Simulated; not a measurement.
**C₃H₉FS₃Sn: one molecule under many settings**

How do the results and run time of C₃H₉FS₃Sn respond when the settings are drawn wide?

Computed with an electronic-structure code, Gaussian basis. Level: the settings change from run to run.

## 1. The geometry

An earlier PBE0-D4 in a triple-zeta def2 set relaxation fixed the geometry. Sn takes a core potential in def2 sets; no spin-orbit term is included.

SMILES `C[S][Sn]([F])([S]C)[S]C`, 17 atoms, charge 0, spin multiplicity 1.

Atoms are counted from 1 here; the program's logs count them from 0.

Bond lengths: C1–S2 1.821 Å, C1–H9 1.090 Å, C1–H10 1.090 Å, C1–H11 1.090 Å, S2–Sn3 2.384 Å, Sn3–F4 1.927 Å, Sn3–S5 2.371 Å, Sn3–S7 2.371 Å, S5–C6 1.821 Å, C6–H12 1.090 Å, C6–H13 1.090 Å, C6–H14 1.089 Å, S7–C8 1.821 Å, C8–H15 1.090 Å, C8–H16 1.090 Å, C8–H17 1.089 Å. Angles: S2–C1–H9 111.4°, S2–C1–H10 111.4°, S2–C1–H11 106.1°, H9–C1–H10 109.9°, H9–C1–H11 108.9°, H10–C1–H11 108.9°, C1–S2–Sn3 97.5°, S2–Sn3–F4 100.9°, S2–Sn3–S5 112.9°, S2–Sn3–S7 112.9°, F4–Sn3–S5 109.0°, F4–Sn3–S7 109.0°, S5–Sn3–S7 111.6°, Sn3–S5–C6 98.3°, S5–C6–H12 105.9°, S5–C6–H13 111.4°, S5–C6–H14 110.9°, H12–C6–H13 109.1° and more.

## 2. RPBE/def2-SVPD

This run has charge +1, multiplicity 2, a grid of angular degree 23, D3(BJ) dispersion.

The input, in.yaml:

```yaml
crystal:
  periodic: [false, false, false]
  atoms:
    - {symbol: C, position_ang: [-0.352968, 1.663695, -1.644969]}
    - {symbol: S, position_ang: [-0.858980, 1.503657, 0.097105]}
    - {symbol: Sn, position_ang: [0.156118, -0.610423, 0.524854]}
    - {symbol: F, position_ang: [-0.326582, -0.880232, 2.370317]}
    - {symbol: S, position_ang: [2.519999, -0.551827, 0.346001]}
    - {symbol: C, position_ang: [2.830935, 0.863637, 1.449083]}
    - {symbol: S, position_ang: [-0.773338, -2.360245, -0.778010]}
    - {symbol: C, position_ang: [-2.527902, -2.082827, -0.375928]}
    - {symbol: H, position_ang: [0.732096, 1.683621, -1.743760]}
    - {symbol: H, position_ang: [-0.766372, 0.860591, -2.254588]}
    - {symbol: H, position_ang: [-0.757051, 2.614651, -1.991758]}
    - {symbol: H, position_ang: [3.889748, 1.099210, 1.342468]}
    - {symbol: H, position_ang: [2.241854, 1.732392, 1.156324]}
    - {symbol: H, position_ang: [2.623989, 0.602069, 2.485419]}
    - {symbol: H, position_ang: [-3.093720, -2.741008, -1.035133]}
    - {symbol: H, position_ang: [-2.820774, -1.050710, -0.566709]}
    - {symbol: H, position_ang: [-2.736153, -2.346552, 0.659585]}
basis:
  gaussian: {orbitals: def2-SVPD, final_grid: {core_spheres: 8, valence_spheres: 7, degree: 23}}
total_charge: 1
magnetization: {spin_polarized: true, initial_magnetization: 1}
hamiltonian: {xc: {name: RPBE}, dispersion: d3bj}
```

The run is started by

```bash
$ dft run in.yaml --threads 4 --pin off --events-out ev --progress --plain --max-ram 66560MiB --backend cpu
```

Standard output:

```text
Functional definition: RPBE
  name "RPBE"
  cite "Hammer, Hansen & Nørskov, Phys. Rev. B 59, 7413 (1999) doi:10.1103/PhysRevB.59.7413"
  cite "Perdew, Burke & Ernzerhof, Phys. Rev. Lett. 77, 3865 (1996) doi:10.1103/PhysRevLett.77.3865"
  parameter kappa = 0.804
  parameter beta = 0.06672455060314922
  exchange = rpbe_x(kappa = kappa, mu = beta*pi^2/3)
  correlation = pbe_c(beta = beta)
2431 factors; their error is unknown
mean field evaluation 1: about -44268.3138 eV, gradient 7.2e1 eV
mean field evaluation 2: about -44041.3405 eV, gradient 2.0e2 eV
mean field evaluation 4: about -44288.1986 eV, gradient 1.9e1 eV
mean field evaluation 8: about -44289.4100 eV, gradient 1.4e1 eV
mean field evaluation 16: about -44291.6037 eV, gradient 2.1e-1 eV
mean field evaluation 32: about -44291.5305 eV, gradient 1.7e-1 eV
mean field -44291.54071060 eV, -1627.6840992301 hartree, gradient 3.8e-5 eV, S^2 0.752149; 6 other end points of the search recorded, 0 dependent functions left out
reference -44291.54078857 eV, -1627.6841020954 hartree; 53, 52 occupied and 215, 216 virtual orbitals, 2431 factors
Total energy: -44294.82681980 eV, -1627.8048615157 hartree
```

Wall time 30 s (4 threads of AMD EPYC 7R13, shared host); peak memory 1.4 GiB.

⟨S²⟩ 0.752.

## 3. B2PLYP/def2-SVPD

This run has a grid of angular degree 47, the search for lower states set to light.

Changes to in.yaml since step 2:

```diff
@@ -21,5 +21,4 @@
 basis:
-  gaussian: {orbitals: def2-SVPD, final_grid: {core_spheres: 8, valence_spheres: 7, degree: 23}}
-total_charge: 1
-magnetization: {spin_polarized: true, initial_magnetization: 1}
-hamiltonian: {xc: {name: RPBE}, dispersion: d3bj}
+  gaussian: {orbitals: def2-SVPD, final_grid: {core_spheres: 20, valence_spheres: 16, degree: 47}}
+hamiltonian: {xc: {name: B2PLYP}}
+scf: {lower_state_search: light}
```

Launched as before.

Standard output, shortened:

```text
Functional definition: B2PLYP
  name "B2PLYP"
  cite "Grimme, J. Chem. Phys. 124, 034108 (2006) doi:10.1063/1.2148954"
  cite "Becke, Phys. Rev. A 38, 3098 (1988) doi:10.1103/PhysRevA.38.3098"
  cite "Lee, Yang & Parr, Phys. Rev. B 37, 785 (1988) doi:10.1103/PhysRevB.37.785"
[...]
2699 factors; integrals over basis functions are off by at most 1.2e-3 eV
[...]
mean field -44266.15974973 eV, -1626.7513661217 hartree, gradient 1.5e-6 eV, S^2 0.000000; 0 other end points of the search recorded, 0 dependent functions left out
23 core orbitals not correlated: weight in the atoms' cores, before any rotation towards them, 1.000 or more for the frozen orbitals, at most 0.000 for the correlated occupied ones
reference -44266.15999171 eV, -1626.7513750144 hartree; 30, 30 occupied and 215, 215 virtual orbitals, 2699 factors
second order -40.24158869 eV of doubles, -0.00000000 eV of singles
Total energy: -44277.02522066 eV, -1627.1506648135 hartree
```

Wall time 19 s (4 threads of AMD EPYC 7R13, shared host); peak memory 1.4 GiB.

## 4. BHLYP/def2-SVP

This run has a grid of angular degree 47, D3(BJ) dispersion.

Changes to in.yaml since step 3:

```diff
@@ -21,4 +21,4 @@
 basis:
-  gaussian: {orbitals: def2-SVPD, final_grid: {core_spheres: 20, valence_spheres: 16, degree: 47}}
-hamiltonian: {xc: {name: B2PLYP}}
-scf: {lower_state_search: light}
+  gaussian: {orbitals: def2-SVP, final_grid: {core_spheres: 20, valence_spheres: 16, degree: 47}}
+hamiltonian: {xc: {name: BHLYP}, dispersion: d3bj}
+output: {forces: true}
```

The command is unchanged.

Standard output, shortened:

```text
Functional definition: BHLYP
  name "BHLYP"
  cite "Becke, J. Chem. Phys. 98, 1372 (1993) doi:10.1063/1.464304"
  cite "Becke, Phys. Rev. A 38, 3098 (1988) doi:10.1103/PhysRevA.38.3098"
  cite "Lee, Yang & Parr, Phys. Rev. B 37, 785 (1988) doi:10.1103/PhysRevB.37.785"
[...]
1854 factors; integrals over basis functions are off by at most 1.2e-3 eV
[...]
mean field -44294.97981371 eV, -1627.8104839380 hartree, gradient 5.8e-5 eV, S^2 0.000000; 0 other end points of the search recorded, 0 dependent functions left out
[...]
reference -44294.98004347 eV, -1627.8104923818 hartree; 53, 53 occupied and 128, 128 virtual orbitals, 1854 factors
Total energy: -44295.86115485 eV, -1627.8428726277 hartree
Atom 0 at    -0.352968     1.663695    -1.644969 Å, force    -0.000511     0.052058    -0.082481 eV/Å
[...]
Atom 7 at    -2.527902    -2.082827    -0.375928 Å, force    -0.087968    -0.002009    -0.033191 eV/Å
Atom 8 at     0.732096     1.683621    -1.743760 Å, force     0.027472    -0.011619    -0.012094 eV/Å
Atom 9 at    -0.766372     0.860591    -2.254588 Å, force     0.003551    -0.024932    -0.020181 eV/Å
Atom 10 at    -0.757051     2.614651    -1.991758 Å, force     0.007610     0.006693    -0.033028 eV/Å
Atom 11 at     3.889748     1.099210     1.342468 Å, force     0.007601     0.021064     0.024784 eV/Å
Atom 12 at     2.241854     1.732392     1.156324 Å, force    -0.025962     0.016638     0.012502 eV/Å
Atom 13 at     2.623989     0.602069     2.485419 Å, force    -0.009672     0.012493     0.036874 eV/Å
Atom 14 at    -3.093720    -2.741008    -1.035133 Å, force    -0.031249    -0.000882     0.010883 eV/Å
Atom 15 at    -2.820774    -1.050710    -0.566709 Å, force    -0.008237     0.026783     0.018517 eV/Å
Atom 16 at    -2.736153    -2.346552     0.659585 Å, force    -0.023339     0.004946     0.032710 eV/Å
Dipole moment:    -0.026129     0.330415    -0.454078 e Å
```

Run time: 7 s. Hardware: 4 threads of AMD EPYC 7R13, shared host.

Largest force 0.221 eV/Å, dipole 2.70 D.

## 5. B97/def2-mTZVPP

Changes to in.yaml since step 4:

```diff
@@ -21,4 +21,4 @@
 basis:
-  gaussian: {orbitals: def2-SVP, final_grid: {core_spheres: 20, valence_spheres: 16, degree: 47}}
-hamiltonian: {xc: {name: BHLYP}, dispersion: d3bj}
+  gaussian: {orbitals: def2-mTZVPP}
+hamiltonian: {xc: {name: B97}}
 output: {forces: true}
```

The command is unchanged.

Standard output, shortened:

```text
Functional definition: B97
  name "B97"
  cite "Becke, J. Chem. Phys. 107, 8554 (1997) doi:10.1063/1.475007"
[...]
      + integral(e_c_pw_opposite_spin*poly(b97_u_opposite, cos0, cos1, cos2))
2330 factors; integrals over basis functions are off by at most 1.3e-3 eV
[...]
mean field -44312.78324005 eV, -1628.4647477885 hartree, gradient 2.5e-5 eV, S^2 0.000000; 0 other end points of the search recorded, 0 dependent functions left out
[...]
reference -44312.78327313 eV, -1628.4647490042 hartree; 53, 53 occupied and 190, 190 virtual orbitals, 2330 factors
Total energy: -44312.78327313 eV, -1628.4647490042 hartree
Atom 0 at    -0.352968     1.663695    -1.644969 Å, force     0.118233     0.105903    -0.517425 eV/Å
Atom 1 at    -0.858980     1.503657     0.097105 Å, force    -0.361270     0.344190     0.506471 eV/Å
[...]
Atom 7 at    -2.527902    -2.082827    -0.375928 Å, force    -0.526734     0.036293     0.087855 eV/Å
Atom 8 at     0.732096     1.683621    -1.743760 Å, force     0.073014     0.014225    -0.032553 eV/Å
Atom 9 at    -0.766372     0.860591    -2.254588 Å, force    -0.025337    -0.039951    -0.066040 eV/Å
Atom 10 at    -0.757051     2.614651    -1.991758 Å, force    -0.019002     0.064623    -0.048300 eV/Å
Atom 11 at     3.889748     1.099210     1.342468 Å, force     0.072057     0.033094     0.010305 eV/Å
Atom 12 at     2.241854     1.732392     1.156324 Å, force    -0.019798     0.075594    -0.001981 eV/Å
Atom 13 at     2.623989     0.602069     2.485419 Å, force    -0.003627    -0.000697     0.083238 eV/Å
Atom 14 at    -3.093720    -2.741008    -1.035133 Å, force    -0.060055    -0.040149    -0.035254 eV/Å
Atom 15 at    -2.820774    -1.050710    -0.566709 Å, force    -0.049608     0.059564    -0.012010 eV/Å
Atom 16 at    -2.736153    -2.346552     0.659585 Å, force    -0.037866    -0.019666     0.071966 eV/Å
Dipole moment:    -0.036551     0.341047    -0.440716 e Å
```

It took 12 s on 4 threads of AMD EPYC 7R13, shared host; peak memory 1.1 GiB.

Largest force 0.738 eV/Å, dipole 2.68 D.

## 6. r2SCAN50/x2c-TZVPPall

This run has charge +1, multiplicity 2, restricted open-shell orbitals, D4 dispersion.

Changes to in.yaml since step 5:

```diff
@@ -21,4 +21,6 @@
 basis:
-  gaussian: {orbitals: def2-mTZVPP}
-hamiltonian: {xc: {name: B97}}
+  gaussian: {orbitals: x2c-TZVPPall}
+total_charge: 1
+magnetization: {spin_polarized: false, initial_magnetization: 1}
+hamiltonian: {xc: {name: r2SCAN50}, dispersion: d4}
 output: {forces: true}
```

The run is started by

```bash
$ dft run in.yaml --threads 4 --pin off --events-out ev --progress --plain --max-ram 66560MiB --backend cuda --devices 0, --max-vram 37GiB
```

Standard output, shortened:

```text
Functional definition: r2SCAN50
  name "r2SCAN50"
  cite "Bursch, Neugebauer, Ehlert & Grimme, J. Chem. Phys. 156, 134105 (2022) doi:10.1063/5.0086040"
  cite "Furness, Kaplan, Ning, Perdew & Sun, J. Phys. Chem. Lett. 11, 8208 (2020) doi:10.1021/acs.jpclett.0c02405"
  cite "Furness, Kaplan, Ning, Perdew & Sun, J. Phys. Chem. Lett. 11, 9248 (2020) doi:10.1021/acs.jpclett.0c03077"
  parent r2scan
[...]
3063 factors; their error is unknown
[...]
mean field -206638.13443691 eV, -7593.8113761983 hartree, gradient 2.1e-5 eV, S^2 0.750000; 13 other end points of the search recorded, 0 dependent functions left out
[...]
reference -206638.13444714 eV, -7593.8113765742 hartree; 67, 66 occupied and 369, 370 virtual orbitals, 3063 factors
Total energy: -206638.32885328 eV, -7593.8185208680 hartree
Relativity: scalar
[...]
Atom 7 at    -2.527902    -2.082827    -0.375928 Å, force    -0.221815    -0.050373     0.131104 eV/Å
Atom 8 at     0.732096     1.683621    -1.743760 Å, force    -0.167709    -0.198489     0.281618 eV/Å
Atom 9 at    -0.766372     0.860591    -2.254588 Å, force     0.087042    -0.058540     0.368593 eV/Å
Atom 10 at    -0.757051     2.614651    -1.991758 Å, force     0.109591    -0.301655     0.164370 eV/Å
Atom 11 at     3.889748     1.099210     1.342468 Å, force    -0.356753    -0.068275     0.010812 eV/Å
Atom 12 at     2.241854     1.732392     1.156324 Å, force     0.333716    -0.220207     0.094448 eV/Å
Atom 13 at     2.623989     0.602069     2.485419 Å, force     0.079484     0.059232    -0.346282 eV/Å
Atom 14 at    -3.093720    -2.741008    -1.035133 Å, force     0.194356     0.234041     0.197472 eV/Å
Atom 15 at    -2.820774    -1.050710    -0.566709 Å, force    -0.010614    -0.409789    -0.023046 eV/Å
Atom 16 at    -2.736153    -2.346552     0.659585 Å, force     0.087309     0.063765    -0.343116 eV/Å
Dipole moment:    -0.420789     1.306401    -0.868261 e Å
```

It took 44 s on 1 × H100 (card shared with other runs) with 4 threads of AMD EPYC 7R13, shared host; peak host memory 1.6 GiB.

Largest force 3.306 eV/Å.

(Part 1 of 2 ends here.)
